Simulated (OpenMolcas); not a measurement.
**Au⁶⁺ among point charges: CASSCF and CASPT2 levels and susceptibility**

How does a field of 5 point charges split the states of Au⁶⁺, and what χT follows?

Program: OpenMolcas 26.06. Level of theory: state-averaged CASSCF and CASPT2, spin-orbit coupling by RASSI with atomic mean-field integrals. These are calculated values, not measurements, unless marked.

### 1 The atom as given

- Species: Au⁶⁺ (gold, Z = 79, 73 electrons)
- Basis: ANO-RCC-VDZP [7s6p4d2f], 59 functions
- Scalar Hamiltonian: DKH2, point nucleus
- Inactive shells: 1s 2s 2p 3s 3p 3d 4s 4p 4d 4f 5s 5p
- Active space: 5 electrons in 5 orbitals (5d)
- Some configurations of this space: 5d5
- Orbitals: optimised for each spin and parity, averaged over all roots

Outer shells as boxes (Hund's rule):

5d5
```
5d [↑ ][↑ ][↑ ][↑ ][↑ ]
```

The ion sits among 5 point charges of -1.5 e arranged as a square pyramid (C4v), 2.24 Å from the ion, with the axial distance 2.352 Å.

The work runs as a chain of OpenMolcas steps in one folder; each step below is one input file. Labels, J, g values, rates, χT and fits are worked out afterwards by a script from the matrices that RASSI stores.

### 2 One- and two-electron integrals

Input file a.inp:

```
&GATEWAY
Coord
1

Au 0.0 0.0 0.0
Basis=ANO-RCC-VDZP
Group=NoSym
NoMove
AngMom=0.0 0.0 0.0
AMFI
XField
5 Angstrom 0
2.240000 0.000000 0.000000 -1.500000
0.000000 2.240000 0.000000 -1.500000
-2.240000 0.000000 0.000000 -1.500000
0.000000 -2.240000 0.000000 -1.500000
0.000000 0.000000 2.352000 -1.500000
&SEWARD
```

Run with:

```console
> OMP_NUM_THREADS=1 MOLCAS_MEM=1689 MOLCAS_PROJECT=a pymolcas a.inp > a.log
```

Standard output:

```text
Basis set label: AU.ANO-RCC...7S6P4D2F.

      Electronic valence basis set:
      ------------------
      Associated Effective Charge  79.000000 au
      Associated Actual Charge     79.000000 au
      Nuclear Model: Point charge

      Shell  nPrim  nBasis  Cartesian Spherical Contaminant
         s      24       7        X
         p      21       6        X
         d      15       4                 X
         f      11       2                 X
                  Relativistic Douglas-Kroll-Hess integrals:
                    - DKH order of Hamiltonian: 2
                    - DKH order of Properties : 0
                  Atomic mean-field integrals
```

### 3 Reference wave functions, sextets, 1 root

Input file a.inp:

```
&RASSCF
FileOrb=start.orb
Symmetry=1
Spin=6
nActEl=5 0 0
Inactive=34
Ras2=5
CIRoot=1 1 1
SDav=1
CIMx=300
Iter=120 100
PrWF=0.3
OrbListing=Nothing
MaxOrb=0
>>> COPY $Project.JobIph JOB001
```

start.orb holds the contracted functions of the basis, ordered by shell, or the orbitals of the step before.

Standard output:

```text
Wave function specifications:
      -----------------------------

      Number of closed shell electrons          68
      Number of electrons in active shells       5
      Max number of holes in RAS1 space          0
      Max nr of electrons in RAS3 space          0
      Number of inactive orbitals               34
      Number of active orbitals                  5
      Number of secondary orbitals              20
      Spin quantum number                      2.5
      State symmetry                             1
Orbital specifications:
      -----------------------

      Symmetry species                           1
                                                 a
      Frozen orbitals                            0
      Inactive orbitals                         34
      Active orbitals                            5
      RAS1 orbitals                              0
      RAS2 orbitals                              5
      RAS3 orbitals                              0
      Secondary orbitals                        20
      Deleted orbitals                           0
      Number of basis functions                 59
      Number of CSFs                             1
      Number of root(s) required                 1
      Iter CI   SX   CI       RASSCF       Energy    max ROT     max BLB   max BLB  Level Ln srch  Step   QN
          iter iter root      energy       change     param      element    value   shift minimum  type update
 Nr of preliminary CI iterations:   1
      Total energies have been shifted. Add               -18000.00 au
        1   1    8    1  -994.46803247    0.00E+00   2.34E-01*  39  52 1  6.79E-01*  0.00   0.00    SX    NO
        2   1    7    1  -995.45169397   -9.84E-01*  3.90E-02   27  56 1 -1.27E-01*  0.00   0.00    SX    NO
        3   1    7    1  -995.48065991   -2.90E-02*  1.06E-03   18  47 1  1.22E-02*  0.00   0.00    SX    NO
        4   1    6    1  -995.48074314   -8.32E-05*  2.04E-04   34  47 1  1.71E-03*  0.00   0.00    SX    NO
        5   1    5    1  -995.48074498   -1.84E-06*  7.22E-05   27  56 1  3.35E-04*  0.00   0.81    QN   YES
        6   1    4    1  -995.48074513   -1.49E-07*  4.94E-06   34  44 1 -1.47E-05   0.00   1.02    QN   YES
        7   1    3    1  -995.48074513   -3.93E-10   1.25E-06   34  37 1 -2.81E-06   0.00   1.13    QN   YES
      Convergence after  7 iterations
        8   1    3    1  -995.48074513   -2.55E-11   1.25E-06   34  37 1 -3.27E-07   0.00   1.13    QN   YES
      Natural orbitals and occupation numbers for root  1
      sym 1:   1.000000   1.000000   1.000000   1.000000   1.000000
::    RASSCF root number  1 Total energy: -18995.48074513
```

### 4 CASSCF: quartets, 24 roots

Input file a.inp:

```
&RASSCF
FileOrb=start.orb
Symmetry=1
Spin=4
nActEl=5 0 0
Inactive=34
Ras2=5
CIRoot=24 24 1
SDav=24
CIMx=300
Iter=120 100
PrWF=0.3
OrbListing=Nothing
MaxOrb=0
>>> COPY $Project.JobIph JOB002
```

Standard output, shortened:

```text
[...]
      Number of active orbitals                  5
[...]
      Spin quantum number                      1.5
[...]
      Active orbitals                            5
[...]
      Number of CSFs                            24
      Number of root(s) required                24
[...]
      Convergence after  7 iterations
[...]
      Natural orbitals and occupation numbers for root  1
      sym 1:   0.980546   1.019279   1.001120   1.471442   0.527613
      Natural orbitals and occupation numbers for root  2
      sym 1:   0.980546   1.471442   1.001120   1.019279   0.527613
      Natural orbitals and occupation numbers for root  3
      sym 1:   1.577002   1.000000   1.000000   1.000000   0.422998
::    RASSCF root number  1 Total energy: -18995.34063332
::    RASSCF root number  2 Total energy: -18995.34063332
::    RASSCF root number  3 Total energy: -18995.33836019
[...]
::    RASSCF root number 21 Total energy: -18995.23532789
::    RASSCF root number 22 Total energy: -18995.23165261
::    RASSCF root number 23 Total energy: -18995.23165261
::    RASSCF root number 24 Total energy: -18995.22926037
```

### 5 Reference wave functions, doublets, 75 roots

Input file a.inp:

```
&RASSCF
FileOrb=start.orb
Symmetry=1
Spin=2
nActEl=5 0 0
Inactive=34
Ras2=5
CIRoot=75 75 1
SDav=75
CIMx=300
Iter=120 100
PrWF=0.3
OrbListing=Nothing
MaxOrb=0
>>> COPY $Project.JobIph JOB003
```

Run with:

```console
> OMP_NUM_THREADS=1 MOLCAS_MEM=1689 MOLCAS_PROJECT=a pymolcas a.inp > a.log
```

Standard output, shortened:

```text
[...]
      Number of active orbitals                  5
[...]
      Spin quantum number                      0.5
[...]
      Active orbitals                            5
[...]
      Number of CSFs                            75
      Number of root(s) required                75
[...]
      Convergence after  6 iterations
[...]
      Natural orbitals and occupation numbers for root  1
      sym 1:   1.388945   0.644824   1.062033   1.388945   0.515254
      Natural orbitals and occupation numbers for root  2
      sym 1:   1.049882   0.827548   1.158320   1.406778   0.557473
      Natural orbitals and occupation numbers for root  3
      sym 1:   1.406778   0.827548   1.158320   1.049882   0.557473
::    RASSCF root number  1 Total energy: -18995.27657319
::    RASSCF root number  2 Total energy: -18995.27555089
::    RASSCF root number  3 Total energy: -18995.27555089
[...]
::    RASSCF root number 27 Total energy: -18995.23277813
::    RASSCF root number 28 Total energy: -18995.23117569
::    RASSCF root number 29 Total energy: -18995.23104404
::    RASSCF root number 30 Total energy: -18995.23070792
```

### 6 State interaction with spin-orbit coupling

Input file a.inp:

```
&RASSI
NrOfJobIphs=3 1 24 75
1
1 2 3 4 5 6 7 8 9 10 11 12 13 14 15 16 17 18 19 20 21 22 23 24
1 2 3 4 5 6 7 8 9 10 11 12 13 14 15 16 17 18 19 20 21 22 23 24 25 26 27
28 29 30 31 32 33 34 35 36 37 38 39 40 41 42 43 44 45 46 47 48 49 50 51
52 53 54 55 56 57 58 59 60 61 62 63 64 65 66 67 68 69 70 71 72 73 74 75
IphNames
JOB001
JOB002
JOB003
EJob
SpinOrbit
DIPRint=1.0
SOCoupling=1000.0
Subsets=2
Property=9
'ANGMOM' 1 'ANGMOM' 2 'ANGMOM' 3 'MLTPL  1' 1 'MLTPL  1' 2 'MLTPL  1' 3
'AMFI' 1 'AMFI' 2 'AMFI' 3
SOProperty=3
'ANGMOM' 1 'ANGMOM' 2 'ANGMOM' 3
```

Run with:

```console
> OMP_NUM_THREADS=1 MOLCAS_MEM=1689 MOLCAS_PROJECT=a pymolcas a.inp > a.log
```

Standard output:

```text
SPIN-FREE ENERGIES:
  (Shifted by EMIN (a.u.) =     -18995.4807451324)

 SF State       Relative EMIN(au)   Rel lowest level(eV)    D:o, cm**(-1)      L_eff

     1             0.0000000000        0.0000000000              0.0000         0.0
     2             0.1401118092        3.8126365576          30750.9877         3.9
     3             0.1401118092        3.8126365576          30750.9877         3.9
     4             0.1423849427        3.8744916713          31249.8828         3.8
     5             0.1427816535        3.8852867216          31336.9508         4.0
     6             0.1449237576        3.9435763431          31807.0883         4.0
     7             0.1450476491        3.9469476027          31834.2793         3.9
     8             0.1450476491        3.9469476027          31834.2793         3.9
     9             0.1458625399        3.9691219109          32013.1272         4.0
    10             0.1463216579        3.9816151480          32113.8919         4.0
    11             0.1622521970        4.4151072011          35610.2411         1.9
    12             0.1622521970        4.4151072011          35610.2411         1.9
    13             0.1745566356        4.7499280341          38310.7533         1.5
    14             0.1747226060        4.7544443190          38347.1796         2.1
    15             0.1777534983        4.8369190986          39012.3835         2.0
    16             0.1780770456        4.8457232680          39083.3939         2.0
    17             0.1855617466        5.0493923606          40726.0959         1.7
    18             0.1855617466        5.0493923606          40726.0959         1.7
    26             0.2041719467        5.5558017027          44810.5627         5.8
    27             0.2051942381        5.5836196687          45034.9298         5.9
    28             0.2051942381        5.5836196687          45034.9298         5.9
    29             0.2069132020        5.6303950591          45412.1987         5.9
    30             0.2072950722        5.6407862760          45496.0096         5.9
    31             0.2074202199        5.6441917188          45523.4763         5.9
    32             0.2077879474        5.6541980952          45604.1832         5.9
    33             0.2077879474        5.6541980952          45604.1832         5.9
    34             0.2084649764        5.6726209919          45752.7738         5.9
    35             0.2088036944        5.6818379790          45827.1139         6.0
    36             0.2089791667        5.6866128230          45865.6256         6.0
    37             0.2089791667        5.6866128230          45865.6256         6.0
    38             0.2091119634        5.6902264043          45894.7711         6.0
    39             0.2275063172        6.1907622711          49931.8651         2.8
    40             0.2321169792        6.3162247766          50943.7885         2.7
    41             0.2321169792        6.3162247766          50943.7885         2.7
    42             0.2354065009        6.4057372195          51665.7550         2.4
    43             0.2367235064        6.4415747652          51954.8043         2.6
    44             0.2393484624        6.5130034571          52530.9155         3.5
    45             0.2393484624        6.5130034571          52530.9155         3.5
    46             0.2395366464        6.5181242044          52572.2172         3.4
    47             0.2408787884        6.5546457487          52866.7833         3.3
Eigenvalues of complex Hamiltonian:
   -----------------------------------
  (Shifted by EMIN (a.u.) =     -18995.4807451324)

 SO State       Relative EMIN(au)   Rel lowest level(eV)    D:o, cm**(-1)     J-value

     1            -0.0353372461        0.0000000000              0.0000         2.5
     2            -0.0353372461        0.0000000000              0.0000         2.5
     3            -0.0347627721        0.0156322330            126.0825         2.1
     4            -0.0347627721        0.0156322330            126.0825         2.1
     5            -0.0332535923        0.0566991085            457.3092         1.2
     6            -0.0332535923        0.0566991085            457.3092         1.2
     7             0.0594808643        2.5801322238          20810.1698         2.5
     8             0.0594808643        2.5801322238          20810.1698         2.5
     9             0.0610785332        2.6236070106          21160.8176         2.1
    10             0.0610785332        2.6236070106          21160.8176         2.1
    11             0.0757188899        3.0219914105          24374.0045         1.3
    12             0.0757188899        3.0219914105          24374.0045         1.3
    13             0.0943882477        3.5300105163          28471.4549         3.0
    14             0.0943882477        3.5300105163          28471.4549         3.0
    15             0.0994816863        3.6686100426          29589.3355         3.3
    16             0.0994816863        3.6686100426          29589.3355         3.3
    17             0.1025220693        3.7513430784          30256.6224         3.0
    18             0.1025220693        3.7513430784          30256.6224         3.0
    19             0.1080671773        3.9022331551          31473.6330         3.4
    20             0.1080671773        3.9022331551          31473.6330         3.4
    21             0.1087570158        3.9210046144          31625.0350         3.1
    22             0.1087570158        3.9210046144          31625.0350         3.1
    23             0.1110073175        3.9822384448          32118.9191         3.9
    24             0.1110073175        3.9822384448          32118.9191         3.9
    25             0.1115410146        3.9967610821          32236.0521         2.8
    26             0.1115410146        3.9967610821          32236.0521         2.8
    27             0.1119859285        4.0088678073          32333.6994         3.1
    28             0.1119859285        4.0088678073          32333.6994         3.1
    29             0.1121848458        4.0142806223          32377.3567         4.8
    30             0.1121848458        4.0142806223          32377.3567         4.8
    31             0.1128017435        4.0310672643          32512.7501         3.9
    32             0.1128017435        4.0310672643          32512.7501         3.9
    33             0.1129304225        4.0345687966          32540.9919         3.6
    34             0.1129304225        4.0345687966          32540.9919         3.6
    35             0.1157900670        4.1123836877          33168.6113         3.8
    36             0.1157900670        4.1123836877          33168.6113         3.8
    37             0.1178945091        4.1696484755          33630.4830         2.3
    38             0.1178945091        4.1696484755          33630.4830         2.3
    39             0.1219402162        4.2797377740          34518.4131         4.1
    40             0.1219402162        4.2797377740          34518.4131         4.1
    41             0.1226040445        4.2978014624          34664.1065         3.9
Weights of the five most important spin-orbit-free states for each spin-orbit state.

 SO State  Total energy (au)           Spin-free states, spin, and weights
 -------------------------------------------------------------------------------------------------------
    1        -0.035337       1 2.5  0.7766   13 1.5  0.0887   12 1.5  0.0353   11 1.5  0.0353    4 1.5  0.0142
    2        -0.035337       1 2.5  0.7766   13 1.5  0.0887   12 1.5  0.0353   11 1.5  0.0353    4 1.5  0.0142
    3        -0.034763       1 2.5  0.7842   13 1.5  0.0579   11 1.5  0.0286   12 1.5  0.0286   17 1.5  0.0174
    4        -0.034763       1 2.5  0.7842   13 1.5  0.0579   11 1.5  0.0286   12 1.5  0.0286   17 1.5  0.0174
    5        -0.033254       1 2.5  0.8076   17 1.5  0.0444   18 1.5  0.0444   11 1.5  0.0302   12 1.5  0.0302
    6        -0.033254       1 2.5  0.8076   17 1.5  0.0444   18 1.5  0.0444   11 1.5  0.0302   12 1.5  0.0302
    7         0.059481       1 2.5  0.0989   43 0.5  0.0747   46 0.5  0.0704   12 1.5  0.0684   11 1.5  0.0684
    8         0.059481       1 2.5  0.0989   43 0.5  0.0747   46 0.5  0.0704   12 1.5  0.0684   11 1.5  0.0684
    9         0.061079      39 0.5  0.0934    1 2.5  0.0909    2 1.5  0.0872    3 1.5  0.0872   50 0.5  0.0556
   10         0.061079      39 0.5  0.0934    1 2.5  0.0909    2 1.5  0.0872    3 1.5  0.0872   50 0.5  0.0556
   11         0.075719       9 1.5  0.1298    4 1.5  0.1227   42 0.5  0.0740    1 2.5  0.0650   15 1.5  0.0473
   12         0.075719       9 1.5  0.1298    4 1.5  0.1227   42 0.5  0.0740    1 2.5  0.0650   15 1.5  0.0473
```

Time for these steps: 23 s (1 thread of Arm Neoverse V2, shared host).

States without spin-orbit coupling:

| state | degeneracy | E (cm-1) | free-ion L (%) |
| --- | --- | --- | --- |
| sextet | 1 | 0 | S (100) |
| quartet | 2 | 30751 | G (90) |
| quartet | 1 | 31250 | G (90) |
| quartet | 1 | 31337 | G (95) |
| quartet | 1 | 31807 | G (99) |
| quartet | 2 | 31834 | G (96) |
| quartet | 1 | 32013 | G (100) |
| quartet | 1 | 32114 | G (100) |
| quartet | 2 | 35610 | P (49) |
| quartet | 1 | 38311 | P (90) |
| quartet | 1 | 38347 | D (92) |
| quartet | 1 | 39012 | D (97) |
| quartet | 1 | 39083 | D (100) |
| quartet | 2 | 40726 | D (51) |
| doublet | 1 | 44811 | I (89) |
| doublet | 2 | 45035 | I (92) |
| doublet | 1 | 45412 | I (94) |
| doublet | 1 | 45496 | I (97) |
| doublet | 1 | 45523 | I (95) |
| doublet | 2 | 45604 | I (97) |
| doublet | 1 | 45753 | I (96) |
| doublet | 1 | 45827 | I (98) |
| doublet | 2 | 45866 | I (98) |
| doublet | 1 | 45895 | I (99) |

With spin-orbit coupling:

```
E (cm-1)  Degeneracy  2S+1               g
     0.0           2     6  1.90 5.68 5.68
   126.1           2     6  0.92 0.92 5.51
   457.3           2     6  0.93 0.93 9.37
   20810           2     4  1.10 3.33 3.33
   21161           2     4  1.07 1.07 2.53
   24374           2     4  1.05 1.05 4.39
   28471           2     4  1.26 4.01 4.01
   29589           2     4  1.96 2.77 2.77
   30257           2     4  2.47 2.47 3.80
   31474           2     4  1.87 1.87 3.66
   31625           2     4  0.10 3.69 3.69
   32119           2     4  0.55 4.00 4.00
   32236           2     4  0.53 0.53 5.12
   32334           2     4  2.10 2.10 6.27
   32377           2     4  1.43 5.11 5.11
   32513           2     4  1.46 2.56 2.56
   32541           2     4  0.30 0.30 2.89
   33169           2     4  0.08 0.08 1.18
   33630           2     4  0.04 0.04 7.53
   34518           2     4  1.20 1.20 4.80
   34664           2     4  1.35 4.84 4.84
   34881           2     4  1.77 1.77 6.45
   35378           2     4  0.44 0.44 8.91
   35427           2     4  0.60 0.60 2.50
```

The table of states holds 24 of 76 computed; the rest, higher up, is left out. Principal g values are given for doublets only; a zero marks a field direction without first-order Zeeman splitting.

Powder χT (cm³ K/mol): 2.17 at 2 K, 2.23 at 5 K, 2.33 at 10 K, 2.53 at 20 K, 3.04 at 50 K, 3.46 at 100 K, 3.62 at 150 K, 3.71 at 200 K, 3.77 at 250 K, 3.81 at 300 K.

Orbitals of the lowest block (energies include the constant potential of the surroundings):

```
shell     space  energy (hartree)  mean occupation  ⟨r²⟩ (bohr²)
   1s  inactive        -2977.5100            2.000      0.000362
   2s  inactive         -532.6307            2.000       0.00591
   2p  inactive         -463.1448            6.000       0.00497
   3s  inactive         -129.4144            2.000        0.0385
   3p  inactive         -108.7847            6.000        0.0394
   3d  inactive          -85.5713           10.000        0.0329
   4s  inactive          -30.6237            2.000         0.187
   4p  inactive          -23.6998            6.000         0.212
   4d  inactive          -14.9798           10.000         0.242
   4f  inactive           -5.3186           14.000         0.293
   5s  inactive           -6.0993            2.000         0.974
   5p  inactive           -4.0784            6.000          1.22
   5d      RAS2                              5.000          1.90
```

[end of part 1 of 2]
